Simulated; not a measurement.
# C₈H₁₈GeO₂: one molecule under many settings, part 2 of 2

Gaussian basis; the settings change from run to run. The steps go on from the part before.

## 7. B97M-V/6-31G

Set apart from the defaults: atoms shaken by 0.08 Å.

Contents of in.yaml:

```yaml
crystal:
  periodic: [false, false, false]
  atoms:
    - {symbol: C, position_ang: [-0.002227, 1.419133, 3.249726]}
    - {symbol: C, position_ang: [-0.776096, 1.829568, 1.799777]}
    - {symbol: C, position_ang: [-0.090366, 3.015594, 1.404226]}
    - {symbol: C, position_ang: [-2.226878, 1.820429, 2.047682]}
    - {symbol: O, position_ang: [-0.511343, 0.671473, 1.003116]}
    - {symbol: Ge, position_ang: [0.417435, 0.668313, -0.585821]}
    - {symbol: O, position_ang: [0.090380, -0.842650, -0.602773]}
    - {symbol: C, position_ang: [0.538038, -1.948020, -1.875259]}
    - {symbol: C, position_ang: [-0.822837, -2.742093, -2.242019]}
    - {symbol: C, position_ang: [1.435024, -2.829341, -1.153433]}
    - {symbol: C, position_ang: [1.280789, -1.128641, -2.890436]}
    - {symbol: H, position_ang: [-0.245086, 2.223956, 3.911731]}
    - {symbol: H, position_ang: [1.103660, 1.325144, 3.205917]}
    - {symbol: H, position_ang: [-0.426837, 0.638801, 3.663066]}
    - {symbol: H, position_ang: [-0.189129, 3.883456, 1.828368]}
    - {symbol: H, position_ang: [-0.469608, 3.460067, 0.276720]}
    - {symbol: H, position_ang: [1.128671, 3.034886, 1.319365]}
    - {symbol: H, position_ang: [-2.365123, 2.617505, 2.659829]}
    - {symbol: H, position_ang: [-2.520344, 2.281414, 1.111525]}
    - {symbol: H, position_ang: [-2.485954, 1.067726, 2.425201]}
    - {symbol: H, position_ang: [-0.359917, -3.430306, -3.004363]}
    - {symbol: H, position_ang: [-1.287744, -1.799994, -2.708440]}
    - {symbol: H, position_ang: [-1.163874, -3.080610, -1.344399]}
    - {symbol: H, position_ang: [2.347141, -2.307845, -0.836741]}
    - {symbol: H, position_ang: [1.134981, -3.413985, -0.379137]}
    - {symbol: H, position_ang: [1.854035, -3.708896, -2.044416]}
    - {symbol: H, position_ang: [0.454032, -0.453550, -3.365490]}
    - {symbol: H, position_ang: [2.176905, -0.524292, -2.614455]}
    - {symbol: H, position_ang: [1.298585, -1.951864, -3.797214]}
basis:
  gaussian: {orbitals: 6-31G}
hamiltonian: {xc: {name: B97M-V}}
output: {forces: true}
```

Started as:

```console
dft run in.yaml --threads 11 --pin off --events-out ev --progress --plain --max-ram 174080MiB --backend cpu
```

The program printed, cut to the lines that bear on the results:

```text
Functional definition: B97M-V
  name "B97M-V"
  cite "Mardirossian & Head-Gordon, J. Chem. Phys. 142, 074111 (2015) doi:10.1063/1.4907719"
  cite "Becke, J. Chem. Phys. 107, 8554 (1997) doi:10.1063/1.475007"
  cite "Vydrov & Van Voorhis, J. Chem. Phys. 133, 244103 (2010) doi:10.1063/1.3521275"
  # Of w^i u^j: cxij and so on, Table III.
[...]
  gx(w, u) = cx00 + cx01*u + cx02*u^2 + (cx10 + cx11*u)*w
  gss(w, u) = css00 + css02*u^2 + css10*w + (css32*w^3 + css42*w^4)*u^2
  gos(w, u) = cos00 + cos01*u + cos03*u^3 + cos10*w + cos32*w^3*u^2
[...]
      + integral(e_c_pw_mod_opposite_spin*gos(b97_w_opposite, b97_u_opposite)) + vv10(b, c)
2612 factors; their error is unknown
[...]
mean field -69171.62379613 eV, -2542.0102882974 hartree, gradient 3.3e-5 eV, S^2 0.000000; 0 other end points of the search recorded, 0 dependent functions left out
[...]
Atom 19 at    -2.485954     1.067726     2.425201 Å, force    -4.661017   -11.695139     4.609302 eV/Å
Atom 20 at    -0.359917    -3.430306    -3.004363 Å, force    -1.547722     0.114504     0.715543 eV/Å
Atom 21 at    -1.287744    -1.799994    -2.708440 Å, force    -0.843034    -2.248085     0.447150 eV/Å
Atom 22 at    -1.163874    -3.080610    -1.344399 Å, force    -1.490668    -1.195876     2.030340 eV/Å
Atom 23 at     2.347141    -2.307845    -0.836741 Å, force    -0.058655    -0.117897    -0.095513 eV/Å
Atom 24 at     1.134981    -3.413985    -0.379137 Å, force    -1.670372    -1.442510     2.298112 eV/Å
Atom 25 at     1.854035    -3.708896    -2.044416 Å, force    -1.026876     2.429176     2.438898 eV/Å
Atom 26 at     0.454032    -0.453550    -3.365490 Å, force     1.681556    -0.385155     0.794471 eV/Å
Atom 27 at     2.176905    -0.524292    -2.614455 Å, force    -0.675482    -1.129675    -0.292677 eV/Å
Atom 28 at     1.298585    -1.951864    -3.797214 Å, force     1.285997     2.069973     1.783294 eV/Å
Dipole moment:     0.227505    -0.179753    -0.447576 e Å
```

Run time: 5.5 s. Hardware: 11 threads of AMD EPYC 7R13, shared host.

Largest force 14.892 eV/Å, dipole 2.56 D.

## 8. r2SCAN/STO-3G

Options: multiplicity 3, high accuracy.

Contents of in.yaml:

```yaml
crystal:
  periodic: [false, false, false]
  atoms:
    - {symbol: C, position_ang: [-0.014175, 1.510965, 3.209913]}
    - {symbol: C, position_ang: [-0.627501, 1.842303, 1.855999]}
    - {symbol: C, position_ang: [-0.023835, 3.130998, 1.311149]}
    - {symbol: C, position_ang: [-2.138739, 1.984985, 1.980876]}
    - {symbol: O, position_ang: [-0.382142, 0.726815, 1.013131]}
    - {symbol: Ge, position_ang: [0.404892, 0.696491, -0.585543]}
    - {symbol: O, position_ang: [0.181098, -1.065828, -0.727739]}
    - {symbol: C, position_ang: [0.575524, -1.924023, -1.787331]}
    - {symbol: C, position_ang: [-0.677525, -2.655798, -2.249378]}
    - {symbol: C, position_ang: [1.581697, -2.911167, -1.210287]}
    - {symbol: C, position_ang: [1.197095, -1.165989, -2.953928]}
    - {symbol: H, position_ang: [-0.220978, 2.298978, 3.938276]}
    - {symbol: H, position_ang: [1.068572, 1.398731, 3.117683]}
    - {symbol: H, position_ang: [-0.424132, 0.570913, 3.583161]}
    - {symbol: H, position_ang: [-0.221813, 3.959285, 1.995321]}
    - {symbol: H, position_ang: [-0.451283, 3.390193, 0.338438]}
    - {symbol: H, position_ang: [1.060197, 3.040882, 1.196875]}
    - {symbol: H, position_ang: [-2.401870, 2.783517, 2.678979]}
    - {symbol: H, position_ang: [-2.579524, 2.216363, 1.008191]}
    - {symbol: H, position_ang: [-2.571930, 1.049227, 2.338374]}
    - {symbol: H, position_ang: [-0.440795, -3.389981, -3.023428]}
    - {symbol: H, position_ang: [-1.402895, -1.946249, -2.654212]}
    - {symbol: H, position_ang: [-1.138877, -3.171381, -1.405337]}
    - {symbol: H, position_ang: [2.477390, -2.385012, -0.871556]}
    - {symbol: H, position_ang: [1.145273, -3.428662, -0.354242]}
    - {symbol: H, position_ang: [1.877042, -3.652946, -1.956466]}
    - {symbol: H, position_ang: [0.494197, -0.440015, -3.372446]}
    - {symbol: H, position_ang: [2.099429, -0.631095, -2.644406]}
    - {symbol: H, position_ang: [1.475806, -1.860702, -3.749569]}
basis:
  gaussian: {orbitals: STO-3G}
magnetization: {spin_polarized: true, initial_magnetization: 2}
hamiltonian: {xc: {name: r2SCAN}}
accuracy: high
```

Same command.

The program printed, cut to the lines that bear on the results:

```text
Functional definition: r2SCAN
  name "r2SCAN"
  cite "Furness, Kaplan, Ning, Perdew & Sun, J. Phys. Chem. Lett. 11, 8208 (2020) doi:10.1021/acs.jpclett.0c02405"
  cite "Furness, Kaplan, Ning, Perdew & Sun, J. Phys. Chem. Lett. 11, 9248 (2020) doi:10.1021/acs.jpclett.0c03077"
  parent r2scan
[...]
1959 factors; integrals over basis functions are off by at most 3.3e-8 eV
[...]
mean field -68386.10622740 eV, -2513.1430500894 hartree, gradient 8.7e-8 eV, S^2 2.002450; 3 other end points of the search recorded, 0 dependent functions left out
reference -68386.10622944 eV, -2513.1430501642 hartree; 58, 56 occupied and 28, 30 virtual orbitals, 1959 factors
Total energy: -68386.10622944 eV, -2513.1430501642 hartree
```

It took 8.5 s on 11 threads of AMD EPYC 7R13, shared host.

⟨S²⟩ 2.002.

## 9. SPW92/x2c-TZVPPall

Set apart from the defaults: charge +1, multiplicity 2, atoms shaken by 0.03 Å.

Contents of in.yaml:

```yaml
crystal:
  periodic: [false, false, false]
  atoms:
    - {symbol: C, position_ang: [-0.046164, 1.536002, 3.166610]}
    - {symbol: C, position_ang: [-0.599925, 1.817501, 1.871645]}
    - {symbol: C, position_ang: [0.030210, 3.090108, 1.337366]}
    - {symbol: C, position_ang: [-2.180661, 2.029663, 1.993243]}
    - {symbol: O, position_ang: [-0.349696, 0.727099, 1.032821]}
    - {symbol: Ge, position_ang: [0.406958, 0.727508, -0.541755]}
    - {symbol: O, position_ang: [0.139698, -1.086062, -0.737062]}
    - {symbol: C, position_ang: [0.561634, -1.937379, -1.772258]}
    - {symbol: C, position_ang: [-0.715828, -2.668966, -2.248406]}
    - {symbol: C, position_ang: [1.571845, -2.932217, -1.185926]}
    - {symbol: C, position_ang: [1.181148, -1.193789, -2.981372]}
    - {symbol: H, position_ang: [-0.231275, 2.306886, 3.967497]}
    - {symbol: H, position_ang: [1.033973, 1.400245, 3.106675]}
    - {symbol: H, position_ang: [-0.410887, 0.603608, 3.563145]}
    - {symbol: H, position_ang: [-0.239481, 3.946984, 1.954428]}
    - {symbol: H, position_ang: [-0.471998, 3.349428, 0.335091]}
    - {symbol: H, position_ang: [1.069510, 3.063886, 1.196419]}
    - {symbol: H, position_ang: [-2.399502, 2.733263, 2.682681]}
    - {symbol: H, position_ang: [-2.590749, 2.238184, 1.036942]}
    - {symbol: H, position_ang: [-2.612220, 1.046232, 2.327960]}
    - {symbol: H, position_ang: [-0.407269, -3.361628, -3.024953]}
    - {symbol: H, position_ang: [-1.384640, -1.914207, -2.615220]}
    - {symbol: H, position_ang: [-1.103525, -3.169256, -1.439284]}
    - {symbol: H, position_ang: [2.445459, -2.383862, -0.893186]}
    - {symbol: H, position_ang: [1.170214, -3.395337, -0.355002]}
    - {symbol: H, position_ang: [1.904503, -3.680457, -1.938366]}
    - {symbol: H, position_ang: [0.489834, -0.392566, -3.314187]}
    - {symbol: H, position_ang: [2.153674, -0.611875, -2.603328]}
    - {symbol: H, position_ang: [1.488283, -1.842463, -3.748801]}
basis:
  gaussian: {orbitals: x2c-TZVPPall}
total_charge: 1
magnetization: {spin_polarized: true, initial_magnetization: 1}
hamiltonian: {xc: {name: SPW92}}
```

Started as:

```console
dft run in.yaml --threads 11 --pin off --events-out ev --progress --plain --max-ram 174080MiB --backend cuda --devices 0, --max-vram 75GiB
```

The program printed:

```text
Functional definition: SPW92
  name "SPW92"
  cite "Dirac, Proc. Camb. Phil. Soc. 26, 376 (1930) doi:10.1017/S0305004100016108"
  cite "Slater, Phys. Rev. 81, 385 (1951) doi:10.1103/PhysRev.81.385"
  cite "Perdew & Wang, Phys. Rev. B 45, 13244 (1992) doi:10.1103/PhysRevB.45.13244"
  exchange = slater_x
  correlation = pw_c
3184 factors; their error is unknown
mean field evaluation 1: about -69535.7248 eV, gradient 1.2e2 eV
mean field evaluation 2: about -69134.5764 eV, gradient 3.0e2 eV
mean field evaluation 4: about -69583.3252 eV, gradient 6.1e1 eV
mean field evaluation 8: about -69599.2888 eV, gradient 4.9e0 eV
mean field evaluation 16: about -69599.3146 eV, gradient 6.6e-2 eV
mean field evaluation 32: about -69599.3146 eV, gradient 6.2e-4 eV
mean field evaluation 64: about -69599.2767 eV, gradient 4.9e-1 eV
mean field -69599.31457499 eV, -2557.7276345212 hartree, gradient 7.8e-6 eV, S^2 0.751258; 6 other end points of the search recorded, 0 dependent functions left out
reference -69599.31463619 eV, -2557.7276367702 hartree; 57, 56 occupied and 553, 554 virtual orbitals, 3184 factors
Total energy: -69599.31463619 eV, -2557.7276367702 hartree
Relativity: scalar
```

Wall time 6.5 s (1 × H100 with 11 threads of AMD EPYC 7R13, shared host).

⟨S²⟩ 0.751.

## 10. wB97M-V/STO-3G

Contents of in.yaml:

```yaml
crystal:
  periodic: [false, false, false]
  atoms:
    - {symbol: C, position_ang: [-0.014175, 1.510965, 3.209913]}
    - {symbol: C, position_ang: [-0.627501, 1.842303, 1.855999]}
    - {symbol: C, position_ang: [-0.023835, 3.130998, 1.311149]}
    - {symbol: C, position_ang: [-2.138739, 1.984985, 1.980876]}
    - {symbol: O, position_ang: [-0.382142, 0.726815, 1.013131]}
    - {symbol: Ge, position_ang: [0.404892, 0.696491, -0.585543]}
    - {symbol: O, position_ang: [0.181098, -1.065828, -0.727739]}
    - {symbol: C, position_ang: [0.575524, -1.924023, -1.787331]}
    - {symbol: C, position_ang: [-0.677525, -2.655798, -2.249378]}
    - {symbol: C, position_ang: [1.581697, -2.911167, -1.210287]}
    - {symbol: C, position_ang: [1.197095, -1.165989, -2.953928]}
    - {symbol: H, position_ang: [-0.220978, 2.298978, 3.938276]}
    - {symbol: H, position_ang: [1.068572, 1.398731, 3.117683]}
    - {symbol: H, position_ang: [-0.424132, 0.570913, 3.583161]}
    - {symbol: H, position_ang: [-0.221813, 3.959285, 1.995321]}
    - {symbol: H, position_ang: [-0.451283, 3.390193, 0.338438]}
    - {symbol: H, position_ang: [1.060197, 3.040882, 1.196875]}
    - {symbol: H, position_ang: [-2.401870, 2.783517, 2.678979]}
    - {symbol: H, position_ang: [-2.579524, 2.216363, 1.008191]}
    - {symbol: H, position_ang: [-2.571930, 1.049227, 2.338374]}
    - {symbol: H, position_ang: [-0.440795, -3.389981, -3.023428]}
    - {symbol: H, position_ang: [-1.402895, -1.946249, -2.654212]}
    - {symbol: H, position_ang: [-1.138877, -3.171381, -1.405337]}
    - {symbol: H, position_ang: [2.477390, -2.385012, -0.871556]}
    - {symbol: H, position_ang: [1.145273, -3.428662, -0.354242]}
    - {symbol: H, position_ang: [1.877042, -3.652946, -1.956466]}
    - {symbol: H, position_ang: [0.494197, -0.440015, -3.372446]}
    - {symbol: H, position_ang: [2.099429, -0.631095, -2.644406]}
    - {symbol: H, position_ang: [1.475806, -1.860702, -3.749569]}
basis:
  gaussian: {orbitals: STO-3G}
hamiltonian: {xc: {name: wB97M-V}}
output: {forces: true}
```

Started as:

```console
dft run in.yaml --threads 11 --pin off --events-out ev --progress --plain --max-ram 174080MiB --backend cpu
```

The program printed, cut to the lines that bear on the results:

```text
Functional definition: wB97M-V
  name "wB97M-V"
  cite "Mardirossian & Head-Gordon, J. Chem. Phys. 144, 214110 (2016) doi:10.1063/1.4952647"
  cite "Becke, J. Chem. Phys. 107, 8554 (1997) doi:10.1063/1.475007"
  cite "Vydrov & Van Voorhis, J. Chem. Phys. 133, 244103 (2010) doi:10.1063/1.3521275"
  # Of w^i u^j: cxij and so on, Table III.
[...]
  gx(w, u) = 1 - cx + cx01*u + cx10*w
  gss(w, u) = css00 + css04*u^4 + css10*w + css20*w^2 + css43*w^4*u^3
  gos(w, u) = cos00 + cos10*w + (cos20 + cos21*u)*w^2 + (cos60 + cos61*u)*w^6
[...]
      + integral(e_c_pw_mod_opposite_spin*gos(b97_w_opposite, b97_u_opposite)) + vv10(b, c)
1171 factors; integrals over basis functions are off by at most 3.5e-5 eV
422 factors; integrals over basis functions are off by at most 1.6e-6 eV
[...]
Atom 19 at    -2.571930     1.049227     2.338374 Å, force    -0.097610    -0.176618     0.092668 eV/Å
Atom 20 at    -0.440795    -3.389981    -3.023428 Å, force     0.032826    -0.115457    -0.113706 eV/Å
Atom 21 at    -1.402895    -1.946249    -2.654212 Å, force    -0.126223     0.112846    -0.087476 eV/Å
Atom 22 at    -1.138877    -3.171381    -1.405337 Å, force    -0.091138    -0.125711     0.157107 eV/Å
Atom 23 at     2.477390    -2.385012    -0.871556 Å, force     0.163290     0.079067     0.047455 eV/Å
Atom 24 at     1.145273    -3.428662    -0.354242 Å, force    -0.084212    -0.127354     0.161299 eV/Å
Atom 25 at     1.877042    -3.652946    -1.956466 Å, force     0.041867    -0.117210    -0.109016 eV/Å
Atom 26 at     0.494197    -0.440015    -3.372446 Å, force    -0.108106     0.083117    -0.010262 eV/Å
Atom 27 at     2.099429    -0.631095    -2.644406 Å, force     0.089451     0.057527     0.087248 eV/Å
Atom 28 at     1.475806    -1.860702    -3.749569 Å, force     0.053092    -0.138685    -0.163123 eV/Å
Dipole moment:     0.038699     0.066688    -0.056279 e Å
```

Wall time 3.9 s (11 threads of AMD EPYC 7R13, shared host).

Largest force 4.423 eV/Å, dipole 0.46 D.

## 11. All runs side by side

```csv
level,charge,multiplicity,geometry,functions,energy (eV),time
B3LYP/aug-pcseg-2,0,3,scaled,933,-69208.500,9.5 s
LC-wPBE/cc-pVTZ,0,1,"relaxed, point charge",595,-69194.717,2.7 s
r2SCANh/x2c-TZVPPall,0,1,relaxed,610,-69799.947,12 s
PBE0-DH/cc-pVDZ,0,1,scaled,257,-69175.981,8 s
PBE0/def2-mTZVP,0,1,relaxed,290,-69185.468,2.8 s
B97M-V/6-31G,0,1,shaken,155,-69171.624,5.5 s
r2SCAN/STO-3G,0,3,relaxed,86,-68386.106,8.5 s
SPW92/x2c-TZVPPall,1,2,shaken,610,-69599.315,6.5 s
wB97M-V/STO-3G,0,1,relaxed,86,-68393.086,3.9 s
```

## 12. Results

This closing draws on all 2 parts.

| quantity | value |
| --- | --- |
| runs | 9 |
| quickest | LC-wPBE/cc-pVTZ, 2.7 s |
| slowest | r2SCANh/x2c-TZVPPall, 12 s |
| spread of total energies, same state and geometry | 1406.9 eV |
| dipole, same state and geometry | 0.46 to 1.31 D |

What this shows: r2SCANh/x2c-TZVPPall took 4 times as long as LC-wPBE/cc-pVTZ. The jobs differ in tasks and options as well as level. The totals spread over 1407 eV; they can't be compared across methods or bases. Some of these runs are scalar-relativistic and others not, which shifts the totals of all-electron atoms past neon by eV; core potentials, where a basis has them, take the core out of the total altogether. At the PBE0-D4/def2-TZVP geometry and in the same state, runs without warnings or point charges leave forces up to 4.42 eV/Å (wB97M-V/STO-3G), against 14.9 eV/Å where the atoms were moved.
